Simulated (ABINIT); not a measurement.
**TaN: single point with PBEsol**

Crystal: TaN.

```
Ta N
1.0
     0.00000    2.18729    2.18729
     2.18729    0.00000    2.18729
     2.18729    2.18729    0.00000
Ta N
1 1
Direct
  0.50000 0.50000 0.50000
  0.00000 0.00000 0.00000
```

The cell comes from a database or a generator and needn't be the stable form of this composition.

The cell isn't the ideal one: cell relaxed.

```
Program             : ABINIT 10.8.3 (patched build)
Task                : single point
Functional          : PBEsol
Potentials or basis : PseudoDojo NC SR PBEsol v0.4.1 standard
Cutoff              : 1143 eV
k mesh              : 8 × 8 × 8
Occupations         : fermi-dirac, width 0.05 eV
Spin                : no spin polarisation
```

- Pressure: 0.0 GPa
- Band gap on the k mesh: none (metal or under the smearing width)
- Valence electrons inside the program's atomic spheres: Ta 9.28; N 5.36

Levels at points of the mesh, in eV from the Fermi level:
| k point | band 5 | band 6 | band 7 | band 8 | band 9 | band 10 | band 11 | band 12 | band 13 |
| --- | --- | --- | --- | --- | --- | --- | --- | --- | --- |
| (0.00, 0.00, 0.00) | -18.96 | -3.92 | -3.92 | -3.92 | -2.21 | -2.21 | -2.21 | 0.01 | 0.01 |
| (0.50, 0.00, 0.00) | -15.81 | -10.58 | -7.76 | -7.76 | 1.91 | 1.91 | 2.00 | 3.76 | 7.66 |
| (0.50, 0.50, 0.00) | -17.70 | -6.73 | -5.64 | -4.72 | -4.72 | 2.12 | 3.62 | 3.62 | 4.68 |

It took 31 s on 1 thread of Intel(R) Xeon(R) Platinum 8259CL CPU @ 2.50GHz (Skylake/Cascade Lake), with other jobs on the host, peak memory 0.07 GiB.

The run has no spin-orbit coupling, so splittings on Ta are missing.
